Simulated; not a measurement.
# CH6Cl2InN: single points with varied inputs, part 2 of 2

Gaussian basis; the settings change from run to run. The steps go on from the part before.

**7. HSE06/ANO-RCC-VTZP**

Set apart from the defaults: D4 dispersion, high accuracy.

The input, in.yaml:

```yaml
crystal:
  periodic: [false, false, false]
  atoms:
    - {symbol: C, position_ang: [-1.835944, 0.238906, 0.763188]}
    - {symbol: In, position_ang: [-0.139014, 0.647303, -0.465977]}
    - {symbol: N, position_ang: [1.593330, -0.862955, -0.113881]}
    - {symbol: Cl, position_ang: [-0.140045, 0.138635, -2.777496]}
    - {symbol: Cl, position_ang: [1.315044, 2.455746, -0.000202]}
    - {symbol: H, position_ang: [-2.707669, 0.067700, 0.132821]}
    - {symbol: H, position_ang: [-1.653935, -0.650111, 1.368151]}
    - {symbol: H, position_ang: [-2.020367, 1.086741, 1.421759]}
    - {symbol: H, position_ang: [1.780980, -1.273073, -1.023845]}
    - {symbol: H, position_ang: [2.393688, -0.297660, 0.153098]}
    - {symbol: H, position_ang: [1.479333, -1.608232, 0.562984]}
basis:
  gaussian: {orbitals: ANO-RCC-VTZP}
hamiltonian: {xc: {name: HSE06}, dispersion: d4}
accuracy: high
output: {forces: true}
```

Run with:

```bash
> dft run in.yaml --threads 4 --pin off --events-out ev --progress --plain --max-ram 11315MiB
```

The program printed, cut to the lines that bear on the results:

```text
Functional definition: HSE06
  name "HSE06"
  cite "Heyd, Scuseria & Ernzerhof, J. Chem. Phys. 118, 8207 (2003) doi:10.1063/1.1564060"
  cite "Krukau, Vydrov, Izmaylov & Scuseria, J. Chem. Phys. 125, 224106 (2006) doi:10.1063/1.2404663"
  cite "Heyd & Scuseria, J. Chem. Phys. 120, 7274 (2004) doi:10.1063/1.1668634"
  cite "Ernzerhof & Perdew, J. Chem. Phys. 109, 3313 (1998) doi:10.1063/1.476928"
  cite "Perdew, Burke & Ernzerhof, Phys. Rev. Lett. 77, 3865 (1996) doi:10.1103/PhysRevLett.77.3865"
  parent pbe
[...]
  # The whole range is PBE's own exchange, as in plane waves. The composition of these papers is wPBEh.
[...]
5292 factors; integrals over basis functions are off by at most 4.9e-9 eV
174 factors; integrals over basis functions are off by at most 1.3e-9 eV
[...]
Atom 1 at    -0.139014     0.647303    -0.465977 Å, force    -0.035982    -0.015740     0.032151 eV/Å
Atom 2 at     1.593330    -0.862955    -0.113881 Å, force     0.020767    -0.013115    -0.000175 eV/Å
Atom 3 at    -0.140045     0.138635    -2.777496 Å, force     0.002063    -0.012880    -0.050720 eV/Å
Atom 4 at     1.315044     2.455746    -0.000202 Å, force     0.034049     0.038124     0.010552 eV/Å
Atom 5 at    -2.707669     0.067700     0.132821 Å, force     0.022396     0.005377     0.015871 eV/Å
Atom 6 at    -1.653935    -0.650111     1.368151 Å, force    -0.006009     0.021039    -0.013863 eV/Å
Atom 7 at    -2.020367     1.086741     1.421759 Å, force     0.004991    -0.021491    -0.017843 eV/Å
Atom 8 at     1.780980    -1.273073    -1.023845 Å, force     0.001454     0.009656     0.040600 eV/Å
Atom 9 at     2.393688    -0.297660     0.153098 Å, force    -0.024829    -0.032012    -0.009878 eV/Å
Atom 10 at     1.479333    -1.608232     0.562984 Å, force     0.015311     0.029272    -0.031809 eV/Å
Dipole moment:     0.219015    -0.992101     0.712876 e Å
```

Wall time 5.7 min (4 threads of Arm Neoverse V2, shared host); peak memory 3.6 GiB.

Largest force 0.052 eV/Å, dipole 5.96 D.

**8. B3LYP/STO-3G**

This run has unrestricted orbitals, atoms shaken by 0.08 Å, high accuracy.

The input, in.yaml:

```yaml
crystal:
  periodic: [false, false, false]
  atoms:
    - {symbol: C, position_ang: [-1.774224, 0.301438, 0.744419]}
    - {symbol: In, position_ang: [-0.152926, 0.636088, -0.485231]}
    - {symbol: N, position_ang: [1.555711, -0.780176, -0.049858]}
    - {symbol: Cl, position_ang: [-0.216286, 0.225000, -2.620990]}
    - {symbol: Cl, position_ang: [1.389092, 2.410731, 0.052942]}
    - {symbol: H, position_ang: [-2.670181, 0.195078, 0.222192]}
    - {symbol: H, position_ang: [-1.792279, -0.702572, 1.253122]}
    - {symbol: H, position_ang: [-2.057226, 1.163228, 1.541177]}
    - {symbol: H, position_ang: [1.641123, -1.306925, -1.025929]}
    - {symbol: H, position_ang: [2.368604, -0.311277, 0.120230]}
    - {symbol: H, position_ang: [1.562032, -1.598543, 0.554662]}
basis:
  gaussian: {orbitals: STO-3G}
magnetization: {spin_polarized: true, initial_magnetization: 0}
hamiltonian: {xc: {name: B3LYP}}
accuracy: high
output: {forces: true}
```

Launched as before.

The program printed, cut to the lines that bear on the results:

```text
Functional definition: B3LYP
  name "B3LYP"
  cite "Stephens, Devlin, Chabalowski & Frisch, J. Phys. Chem. 98, 11623 (1994) doi:10.1021/j100096a001"
  cite "Becke, Phys. Rev. A 38, 3098 (1988) doi:10.1103/PhysRevA.38.3098"
  cite "Lee, Yang & Parr, Phys. Rev. B 37, 785 (1988) doi:10.1103/PhysRevB.37.785"
  cite "Vosko, Wilk & Nusair, Can. J. Phys. 58, 1200 (1980) doi:10.1139/p80-159"
[...]
1277 factors; integrals over basis functions are off by at most 4.2e-9 eV
[...]
mean field -182062.29147052 eV, -6690.6658052883 hartree, gradient 2.3e-8 eV, S^2 0.000000; 0 other end points of the search recorded, 0 dependent functions left out
[...]
reference -182062.29151143 eV, -6690.6658067914 hartree; 51, 51 occupied and 10, 10 virtual orbitals, 1277 factors
Total energy: -182062.29151143 eV, -6690.6658067914 hartree
Atom 0 at    -1.774224     0.301438     0.744419 Å, force     0.972473     1.254827     3.014541 eV/Å
Atom 1 at    -0.152926     0.636088    -0.485231 Å, force    -0.036665     0.975121     2.857876 eV/Å
Atom 2 at     1.555711    -0.780176    -0.049858 Å, force    -5.561318    -3.676882    -4.723496 eV/Å
Atom 3 at    -0.216286     0.225000    -2.620990 Å, force     0.123710    -0.387533    -1.689764 eV/Å
Atom 4 at     1.389092     2.410731     0.052942 Å, force    -0.595165    -0.686753    -0.261013 eV/Å
Atom 5 at    -2.670181     0.195078     0.222192 Å, force    -2.198173     0.262405    -1.958719 eV/Å
Atom 6 at    -1.792279    -0.702572     1.253122 Å, force     0.715262     1.061585     0.293779 eV/Å
Atom 7 at    -2.057226     1.163228     1.541177 Å, force     1.203282    -2.526099    -1.866372 eV/Å
Atom 8 at     1.641123    -1.306925    -1.025929 Å, force     0.373131     1.607338     1.712884 eV/Å
Atom 9 at     2.368604    -0.311277     0.120230 Å, force     5.406797     3.190501     0.809583 eV/Å
Atom 10 at     1.562032    -1.598543     0.554662 Å, force    -0.403333    -1.074509     1.810701 eV/Å
Dipole moment:     0.421214    -1.277320     0.476105 e Å
```

Wall time 4.1 s (4 threads of Arm Neoverse V2, shared host); peak memory 0.43 GiB.

Largest force 8.171 eV/Å, dipole 6.85 D, ⟨S²⟩ 0.000.

**9. LC-wPBE/ANO-RCC-VTZP**

The input, in.yaml:

```yaml
crystal:
  periodic: [false, false, false]
  atoms:
    - {symbol: C, position_ang: [-1.835944, 0.238906, 0.763188]}
    - {symbol: In, position_ang: [-0.139014, 0.647303, -0.465977]}
    - {symbol: N, position_ang: [1.593330, -0.862955, -0.113881]}
    - {symbol: Cl, position_ang: [-0.140045, 0.138635, -2.777496]}
    - {symbol: Cl, position_ang: [1.315044, 2.455746, -0.000202]}
    - {symbol: H, position_ang: [-2.707669, 0.067700, 0.132821]}
    - {symbol: H, position_ang: [-1.653935, -0.650111, 1.368151]}
    - {symbol: H, position_ang: [-2.020367, 1.086741, 1.421759]}
    - {symbol: H, position_ang: [1.780980, -1.273073, -1.023845]}
    - {symbol: H, position_ang: [2.393688, -0.297660, 0.153098]}
    - {symbol: H, position_ang: [1.479333, -1.608232, 0.562984]}
basis:
  gaussian: {orbitals: ANO-RCC-VTZP}
hamiltonian: {xc: {name: LC-wPBE}}
output: {forces: true}
```

Same command.

The program printed, cut to the lines that bear on the results:

```text
Functional definition: LC-wPBE
  name "LC-wPBE"
  cite "Vydrov & Scuseria, J. Chem. Phys. 125, 234109 (2006) doi:10.1063/1.2409292"
  cite "Heyd & Scuseria, J. Chem. Phys. 120, 7274 (2004) doi:10.1063/1.1668634"
  cite "Ernzerhof & Perdew, J. Chem. Phys. 109, 3313 (1998) doi:10.1063/1.476928"
  cite "Perdew, Burke & Ernzerhof, Phys. Rev. Lett. 77, 3865 (1996) doi:10.1103/PhysRevLett.77.3865"
  parent pbe
[...]
2078 factors; their error is unknown
613 factors; integrals over basis functions are off by at most 3.1e-5 eV
[...]
mean field -187763.41728431 eV, -6900.1783145830 hartree, gradient 4.4e-5 eV, S^2 0.000000; 0 other end points of the search recorded, 0 dependent functions left out
[...]
reference -187763.41728432 eV, -6900.1783145834 hartree; 51, 51 occupied and 229, 229 virtual orbitals, 2078 factors
Total energy: -187763.41728432 eV, -6900.1783145834 hartree
Relativity: scalar
[...]
Atom 1 at    -0.139014     0.647303    -0.465977 Å, force     0.026129    -0.030311     0.011693 eV/Å
Atom 2 at     1.593330    -0.862955    -0.113881 Å, force    -0.013086     0.023051    -0.012701 eV/Å
Atom 3 at    -0.140045     0.138635    -2.777496 Å, force    -0.007047     0.059545     0.227327 eV/Å
Atom 4 at     1.315044     2.455746    -0.000202 Å, force    -0.152502    -0.172072    -0.050108 eV/Å
Atom 5 at    -2.707669     0.067700     0.132821 Å, force     0.041956     0.009345     0.072735 eV/Å
Atom 6 at    -1.653935    -0.650111     1.368151 Å, force    -0.045927     0.069749    -0.031108 eV/Å
Atom 7 at    -2.020367     1.086741     1.421759 Å, force    -0.014768    -0.075800    -0.034733 eV/Å
Atom 8 at     1.780980    -1.273073    -1.023845 Å, force    -0.017068     0.027458     0.051217 eV/Å
Atom 9 at     2.393688    -0.297660     0.153098 Å, force    -0.051745    -0.027475    -0.015273 eV/Å
Atom 10 at     1.479333    -1.608232     0.562984 Å, force    -0.009497     0.057894    -0.042580 eV/Å
Dipole moment:     0.239116    -1.011331     0.718370 e Å
```

Run time: 16 s. Hardware: 4 threads of Arm Neoverse V2, shared host; peak memory 1.2 GiB.

Largest force 0.306 eV/Å, dipole 6.07 D.

**10. The runs in one table**

| level | charge | multiplicity | geometry | functions | energy (eV) | time |
| --- | --- | --- | --- | --- | --- | --- |
| revPBE0/def2-SVPD | 0 | 1 | relaxed | 174 | -32835.227 | 3.6 s |
| r2SCANh/def2-TZVPP | 0 | 1 | relaxed | 280 | -32848.466 | 5.5 s |
| RPBE/ANO-RCC-VTZP | -1 | 2 | relaxed | 280 | -187781.241 | 16 s |
| HSE06/STO-3G | 0 | 1 | relaxed | 61 | -184723.243 | 1.2 s |
| RPBE/def2-SVPD | 0 | 1 | relaxed | 174 | -32837.846 | 1.8 s |
| HSE06/ANO-RCC-VTZP | 0 | 1 | relaxed | 280 | -187762.933 | 5.7 min |
| B3LYP/STO-3G | 0 | 1 | shaken | 61 | -182062.292 | 4.1 s |
| LC-wPBE/ANO-RCC-VTZP | 0 | 1 | relaxed | 280 | -187763.417 | 16 s |

**11. Summary of results**

The summary covers parts 1 to 2.

| quantity | value |
| --- | --- |
| runs | 8 |
| quickest | HSE06/STO-3G, 1.2 s |
| slowest | HSE06/ANO-RCC-VTZP, 5.7 min |
| spread of total energies, same state and geometry | 154928.2 eV |
| dipole, same state and geometry | 5.96 to 6.94 D |

What this shows: Run time spans a factor of 274, from HSE06/STO-3G to HSE06/ANO-RCC-VTZP. The jobs differ in tasks and options as well as level. The totals spread over 154928 eV; they can't be compared across methods or bases. Some of these runs are scalar-relativistic and others not, which shifts the totals of all-electron atoms past neon by several eV an atom and more; core potentials, where a basis has them, take the core out of the total altogether. At the PBE0-D4/def2-TZVP geometry and in the same state, the sound runs without point charges leave forces up to 3.02 eV/Å (HSE06/STO-3G), against 8.2 eV/Å where the atoms were moved. At that geometry and state the dipole changes by 16 % between the lowest and highest value.
